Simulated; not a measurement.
# GaCO (sextet): correlated methods under varied settings, part 2 of 2

Gaussian basis; the settings change from run to run. Earlier steps stand in the parts before.

### 8 CCSD(T) on UHF/cc-pVDZ

Contents of in.yaml:

```yaml
crystal:
  periodic: [false, false, false]
  atoms:
    - {symbol: Ga, position_ang: [0.000000, 0.000000, 1.613200]}
    - {symbol: C, position_ang: [0.000000, 0.000000, -0.226200]}
    - {symbol: O, position_ang: [0.000000, 0.000000, -1.387000]}
basis:
  gaussian: {orbitals: cc-pVDZ}
magnetization: {spin_polarized: true, initial_magnetization: 5}
correlation: {method: ccsd_t, electrons: outside_noble_gas}
scf: {lower_state_search: light}
```

The run is started by

```
> dft run in.yaml --threads 1 --pin off --events-out ev --progress --plain --max-ram 2393MiB
```

Output:

```text
Functional definition: HF
  name "HF"
  cite "Fock, Z. Phys. 61, 126 (1930) doi:10.1007/BF01340294"
  parent pbe
  exchange = exact_x
  correlation = 0
586 factors; integrals over basis functions are off by at most 1.3e-3 eV
mean field evaluation 1: about -55390.0288 eV, gradient 1.4e1 eV
mean field evaluation 2: about -55390.1498 eV, gradient 1.4e1 eV
mean field evaluation 4: about -55392.0910 eV, gradient 2.6e0 eV
mean field evaluation 8: about -55392.2048 eV, gradient 4.0e-1 eV
mean field evaluation 16: about -55392.2080 eV, gradient 2.8e-6 eV
mean field evaluation 32: about -55390.2413 eV, gradient 1.4e1 eV
mean field evaluation 64: about -55392.1708 eV, gradient 1.9e0 eV
mean field evaluation 96: about -55392.2064 eV, gradient 3.2e-2 eV
mean field evaluation 128: about -55392.2080 eV, gradient 2.0e-6 eV
mean field evaluation 160: about -55385.7501 eV, gradient 1.9e1 eV
mean field evaluation 192: about -55392.2080 eV, gradient 1.0e-3 eV
mean field evaluation 224: about -55389.5487 eV, gradient 1.3e-2 eV
mean field evaluation 256: about -55388.2977 eV, gradient 3.5e0 eV
mean field evaluation 288: about -55389.2661 eV, gradient 2.1e-2 eV
mean field evaluation 320: about -55389.3302 eV, gradient 2.2e0 eV
mean field evaluation 352: about -55392.4328 eV, gradient 1.2e-1 eV
mean field evaluation 384: about -55392.2079 eV, gradient 5.2e-2 eV
mean field evaluation 416: about -55389.3964 eV, gradient 1.4e0 eV
mean field evaluation 448: about -55389.2661 eV, gradient 1.0e-2 eV
mean field evaluation 480: about -55386.2654 eV, gradient 1.9e1 eV
mean field evaluation 512: about -55392.2080 eV, gradient 1.7e-2 eV
mean field evaluation 544: about -55389.5485 eV, gradient 7.0e-2 eV
mean field evaluation 576: about -55390.0559 eV, gradient 1.0e1 eV
mean field evaluation 608: about -55389.2662 eV, gradient 2.1e-3 eV
mean field evaluation 640: about -55388.2083 eV, gradient 1.0e1 eV
mean field evaluation 672: about -55389.4899 eV, gradient 7.3e-3 eV
mean field -55392.43394553 eV, -2035.6344011579 hartree, gradient 1.5e-6 eV, S^2 8.773148; 12 other end points of the search recorded, 0 dependent functions left out
determinant -55392.43394553 eV, -2035.6344011579 hartree, with singles and doubles -55399.58427301 eV, -2035.8971708461 hartree
determinant -55392.20802098 eV, -2035.6260985840 hartree, with singles and doubles -55399.29045930 eV, -2035.8863733913 hartree
determinant -55389.54872011 eV, -2035.5283710794 hartree, with singles and doubles -55397.75293026 eV, -2035.8298702414 hartree
determinant -55389.48990242 eV, -2035.5262095691 hartree, with singles and doubles -55397.70963873 eV, -2035.8282793070 hartree
determinant -55389.26615708 eV, -2035.5179870797 hartree, with singles and doubles -55396.73719197 eV, -2035.7925425478 hartree
determinant -55392.43394553 eV, -2035.6344011579 hartree, with singles and doubles -55399.58909510 eV, -2035.8973480547 hartree
determinant -55392.20802098 eV, -2035.6260985840 hartree, with singles and doubles -55399.29201395 eV, -2035.8864305238 hartree
16 core orbitals not correlated, not the lowest: weight in the atoms' cores, before any rotation towards them, 0.990 or more for the frozen orbitals, at most 0.006 for the correlated occupied ones
reference -55392.43394553 eV, -2035.6344011579 hartree; 9, 4 occupied and 30, 35 virtual orbitals, 586 factors
second order -6.33788920 eV of doubles, -0.00000000 eV of singles
cycle   1  -7.15515040 eV  change   -8.3e-7 eV  update   1.4e-6
perturbative correction -0.18444825 eV, -0.0067783482 hartree
Total energy: -55399.77354418 eV, -2035.9041264333 hartree
```

Wall time 12 s (1 thread of Arm Neoverse V2, shared host).

From the report: ⟨S²⟩ of the determinant 8.773 (pure sextet: 8.75); correlation -7.3396 eV; T1 0.021; largest double amplitude 0.05.

### 9 CCSD on ROHF/cc-pVDZ

Contents of in.yaml:

```yaml
crystal:
  periodic: [false, false, false]
  atoms:
    - {symbol: Ga, position_ang: [0.000000, 0.000000, 1.613200]}
    - {symbol: C, position_ang: [0.000000, 0.000000, -0.226200]}
    - {symbol: O, position_ang: [0.000000, 0.000000, -1.387000]}
basis:
  gaussian: {orbitals: cc-pVDZ}
magnetization: {spin_polarized: false, initial_magnetization: 5}
correlation: {method: ccsd, electrons: outside_noble_gas, diis_vectors: 12}
scf: {lower_state_search: off}
output: {forces: true}
```

The command is unchanged.

Output:

```text
Functional definition: HF
  name "HF"
  cite "Fock, Z. Phys. 61, 126 (1930) doi:10.1007/BF01340294"
  parent pbe
  exchange = exact_x
  correlation = 0
these checks for a lower state are left out or cut short: starts, cluster_reference, orbital_swaps, neighbouring_geometries, increment
586 factors; integrals over basis functions are off by at most 1.3e-3 eV
mean field evaluation 1: about -55390.2157 eV, gradient 1.5e1 eV
mean field evaluation 2: about -55390.3078 eV, gradient 1.5e1 eV
mean field evaluation 4: about -55391.8119 eV, gradient 1.8e0 eV
mean field evaluation 8: about -55391.8565 eV, gradient 1.8e-1 eV
mean field evaluation 16: about -55391.8977 eV, gradient 3.9e-1 eV
mean field -55392.11648196 eV, -2035.6227345870 hartree, gradient 2.7e-6 eV, S^2 8.750000; 1 other end points of the search recorded, 0 dependent functions left out
16 core orbitals not correlated, not the lowest: weight in the atoms' cores, before any rotation towards them, 0.990 or more for the frozen orbitals, at most 0.005 for the correlated occupied ones
reference -55392.11648196 eV, -2035.6227345870 hartree; 9, 4 occupied and 30, 35 virtual orbitals, 586 factors
second order -6.48808495 eV of doubles, -0.18239167 eV of singles
cycle   1  -7.17197353 eV  change   -5.0e-1 eV  update   6.7e-2
cycle   2  -7.38960226 eV  change   -2.2e-1 eV  update   2.6e-2
cycle   3  -7.43806618 eV  change   -4.8e-2 eV  update   1.5e-2
cycle   4  -7.43787720 eV  change    1.9e-4 eV  update   6.9e-3
cycle   5  -7.43903655 eV  change   -1.2e-3 eV  update   4.0e-3
cycle   6  -7.44199015 eV  change   -3.0e-3 eV  update   2.8e-3
cycle   7  -7.44349621 eV  change   -1.5e-3 eV  update   1.7e-3
cycle   8  -7.44386354 eV  change   -3.7e-4 eV  update   8.1e-4
cycle   9  -7.44390863 eV  change   -4.5e-5 eV  update   4.1e-4
cycle  10  -7.44388032 eV  change    2.8e-5 eV  update   2.2e-4
cycle  11  -7.44389426 eV  change   -1.4e-5 eV  update   9.1e-5
cycle  12  -7.44390007 eV  change   -5.8e-6 eV  update   3.2e-5
cycle  13  -7.44389371 eV  change    6.4e-6 eV  update   1.2e-5
cycle  14  -7.44389188 eV  change    1.8e-6 eV  update   5.5e-6
cycle  15  -7.44389224 eV  change   -3.5e-7 eV  update   2.6e-6
cycle  16  -7.44389212 eV  change    1.2e-7 eV  update   9.8e-7
cycle  17  -7.44389200 eV  change    1.2e-7 eV  update   3.8e-7
cycle  18  -7.44389182 eV  change    1.8e-7 eV  update   1.5e-7
the calculation of the forces begins
mean field evaluation 32: about -55392.1165 eV, gradient 2.7e-6 eV
Total energy: -55399.56037378 eV, -2035.8962925655 hartree
Atom 0 at     0.000000     0.000000     1.613200 Å, force    -0.000000     0.000000     2.674907 eV/Å
Atom 1 at     0.000000     0.000000    -0.226200 Å, force    -0.000000    -0.000000    16.181632 eV/Å
Atom 2 at     0.000000     0.000000    -1.387000 Å, force    -0.000000    -0.000000   -18.856539 eV/Å
Dipole moment:     0.000000     0.000000    -0.317210 e Å
Checks for a lower state left out: starts, cluster_reference, orbital_swaps, neighbouring_geometries, increment
```

Wall time 3.9 s (1 thread of Arm Neoverse V2, shared host).

From the report: correlation -7.4439 eV; T1 0.022; largest double amplitude 0.05.

### 10 BCCD on UHF/6-31G

Contents of in.yaml:

```yaml
crystal:
  periodic: [false, false, false]
  atoms:
    - {symbol: Ga, position_ang: [0.000000, 0.000000, 1.613200]}
    - {symbol: C, position_ang: [0.000000, 0.000000, -0.226200]}
    - {symbol: O, position_ang: [0.000000, 0.000000, -1.387000]}
basis:
  gaussian: {orbitals: 6-31G}
magnetization: {spin_polarized: true, initial_magnetization: 5}
correlation: {method: bccd, electrons: outside_noble_gas}
```

Launched as before.

Output:

```text
Functional definition: HF
  name "HF"
  cite "Fock, Z. Phys. 61, 126 (1930) doi:10.1007/BF01340294"
  parent pbe
  exchange = exact_x
  correlation = 0
457 factors; integrals over basis functions are off by at most 3.5e-4 eV
mean field evaluation 1: about -55380.7439 eV, gradient 1.2e1 eV
mean field evaluation 2: about -55380.8650 eV, gradient 1.2e1 eV
mean field evaluation 4: about -55382.5649 eV, gradient 2.4e0 eV
mean field evaluation 8: about -55382.6882 eV, gradient 1.9e-1 eV
mean field evaluation 16: about -55382.6889 eV, gradient 5.2e-4 eV
mean field evaluation 32: about -55382.8845 eV, gradient 1.6e-3 eV
mean field evaluation 64: about -55382.7203 eV, gradient 2.7e-1 eV
mean field evaluation 96: about -55380.1307 eV, gradient 1.5e1 eV
mean field evaluation 128: about -55382.8196 eV, gradient 2.2e0 eV
mean field evaluation 160: about -55382.8480 eV, gradient 6.8e-1 eV
mean field evaluation 192: about -55382.7651 eV, gradient 5.6e-1 eV
mean field evaluation 224: about -55382.6889 eV, gradient 1.2e-3 eV
mean field evaluation 256: about -55382.6889 eV, gradient 5.4e-4 eV
mean field evaluation 288: about -55379.7043 eV, gradient 1.9e-1 eV
mean field evaluation 320: about -55379.7385 eV, gradient 5.0e-1 eV
mean field evaluation 352: about -55379.7071 eV, gradient 1.8e-1 eV
mean field evaluation 384: about -55379.7101 eV, gradient 2.7e-1 eV
mean field evaluation 416: about -55379.7168 eV, gradient 2.2e-1 eV
mean field evaluation 448: about -55379.8264 eV, gradient 4.6e-4 eV
mean field evaluation 480: about -55379.1947 eV, gradient 3.3e-1 eV
mean field evaluation 512: about -55380.1869 eV, gradient 3.4e-3 eV
mean field evaluation 544: about -55382.7529 eV, gradient 2.4e0 eV
mean field evaluation 576: about -55382.5637 eV, gradient 2.4e0 eV
mean field evaluation 608: about -55379.6338 eV, gradient 6.7e0 eV
mean field evaluation 640: about -55379.8266 eV, gradient 6.8e-2 eV
mean field evaluation 672: about -55379.8264 eV, gradient 1.7e-3 eV
mean field evaluation 704: about -55379.1510 eV, gradient 1.2e0 eV
mean field evaluation 736: about -55376.8047 eV, gradient 1.5e1 eV
mean field evaluation 768: about -55382.6889 eV, gradient 1.6e-3 eV
mean field evaluation 800: about -55380.1304 eV, gradient 1.5e1 eV
mean field -55382.88450352 eV, -2035.2834656370 hartree, gradient 7.2e-6 eV, S^2 8.769146; 16 other end points of the search recorded, 0 dependent functions left out
determinant -55382.88450352 eV, -2035.2834656370 hartree, with singles and doubles -55387.12833610 eV, -2035.4394236078 hartree
determinant -55382.68894180 eV, -2035.2762788764 hartree, with singles and doubles -55386.82872574 eV, -2035.4284131300 hartree
determinant -55380.18686852 eV, -2035.1843293791 hartree, with singles and doubles -55385.26965532 eV, -2035.3711183489 hartree
determinant -55379.82642778 eV, -2035.1710834265 hartree, with singles and doubles -55384.52380337 eV, -2035.3437087951 hartree
determinant -55382.88450352 eV, -2035.2834656370 hartree, with singles and doubles -55387.16046895 eV, -2035.4406044683 hartree
determinant -55382.68894180 eV, -2035.2762788764 hartree, with singles and doubles -55386.84738331 eV, -2035.4290987830 hartree
16 core orbitals not correlated, not the lowest: weight in the atoms' cores, before any rotation towards them, 0.981 or more for the frozen orbitals, at most 0.011 for the correlated occupied ones
reference -55382.88450352 eV, -2035.2834656370 hartree; 9, 4 occupied and 22, 27 virtual orbitals, 457 factors
second order -3.64212131 eV of doubles, -0.00000000 eV of singles
cycle   1  -4.26381208 eV  change    1.2e-2 eV  update   1.3e-2
cycle   2  -4.25923335 eV  change    4.6e-3 eV  update   3.1e-3
cycle   3  -4.25896052 eV  change    2.7e-4 eV  update   1.6e-3
cycle   4  -4.25842300 eV  change    5.4e-4 eV  update   8.0e-4
cycle   5  -4.25864867 eV  change   -2.3e-4 eV  update   4.5e-4
cycle   6  -4.25864576 eV  change    2.9e-6 eV  update   1.8e-4
cycle   7  -4.25865009 eV  change   -4.3e-6 eV  update   8.8e-5
cycle   8  -4.25868843 eV  change   -3.8e-5 eV  update   4.9e-5
cycle   9  -4.25872336 eV  change   -3.5e-5 eV  update   3.3e-5
cycle  10  -4.25874996 eV  change   -2.7e-5 eV  update   2.3e-5
cycle  11  -4.25876939 eV  change   -1.9e-5 eV  update   1.7e-5
cycle  12  -4.25878012 eV  change   -1.1e-5 eV  update   1.2e-5
cycle  13  -4.25878549 eV  change   -5.4e-6 eV  update   7.8e-6
Total energy: -55387.14328901 eV, -2035.4399731170 hartree
```

Run time: 11 s. Hardware: 1 thread of Arm Neoverse V2, shared host.

From the report: ⟨S²⟩ of the determinant 8.769 (pure sextet: 8.75); correlation -4.2588 eV; largest double amplitude 0.09.

### 11 The runs in one table

| level | correlated | functions | energy (eV) | time |
| --- | --- | --- | --- | --- |
| CCSD(T)/cc-pVDZ (on B3LYP orbitals) | valence | 55 | -55400.2798 | 10 s |
| MP2 on UHF/cc-pVDZ | outside noble gas | 55 | -55398.7718 | 1.9 s |
| MP2 on ROHF/cc-pVDZ | valence | 55 | -55399.2860 | 5.5 s |
| NEVPT4(SD)(9,8)/STO-3G | outside noble gas | 28 | -54754.4116 | 5.5 s |
| BCCD on ROHF/6-31G | outside noble gas | 47 | -55387.1309 | 3.2 s |
| CCSD on ROHF/6-31G | outside noble gas | 47 | -55387.1379 | 8 s |
| CCSD(T) on UHF/cc-pVDZ | outside noble gas | 55 | -55399.7735 | 12 s |
| CCSD on ROHF/cc-pVDZ | outside noble gas | 55 | -55399.5604 | 3.9 s |
| BCCD on UHF/6-31G | outside noble gas | 47 | -55387.1433 | 11 s |

### 12 Summary of results

The summary covers parts 1 to 2.

| quantity | value |
| --- | --- |
| runs | 9 |
| quickest | MP2 on UHF/cc-pVDZ, 1.9 s |
| slowest | CCSD(T) on UHF/cc-pVDZ, 12 s |

In words: Total energies in different bases, with other cores or another treatment of relativity can't be set against each other. CCSD(T) on UHF/cc-pVDZ took 6 times as long as MP2 on UHF/cc-pVDZ; the jobs differ in more than the method.
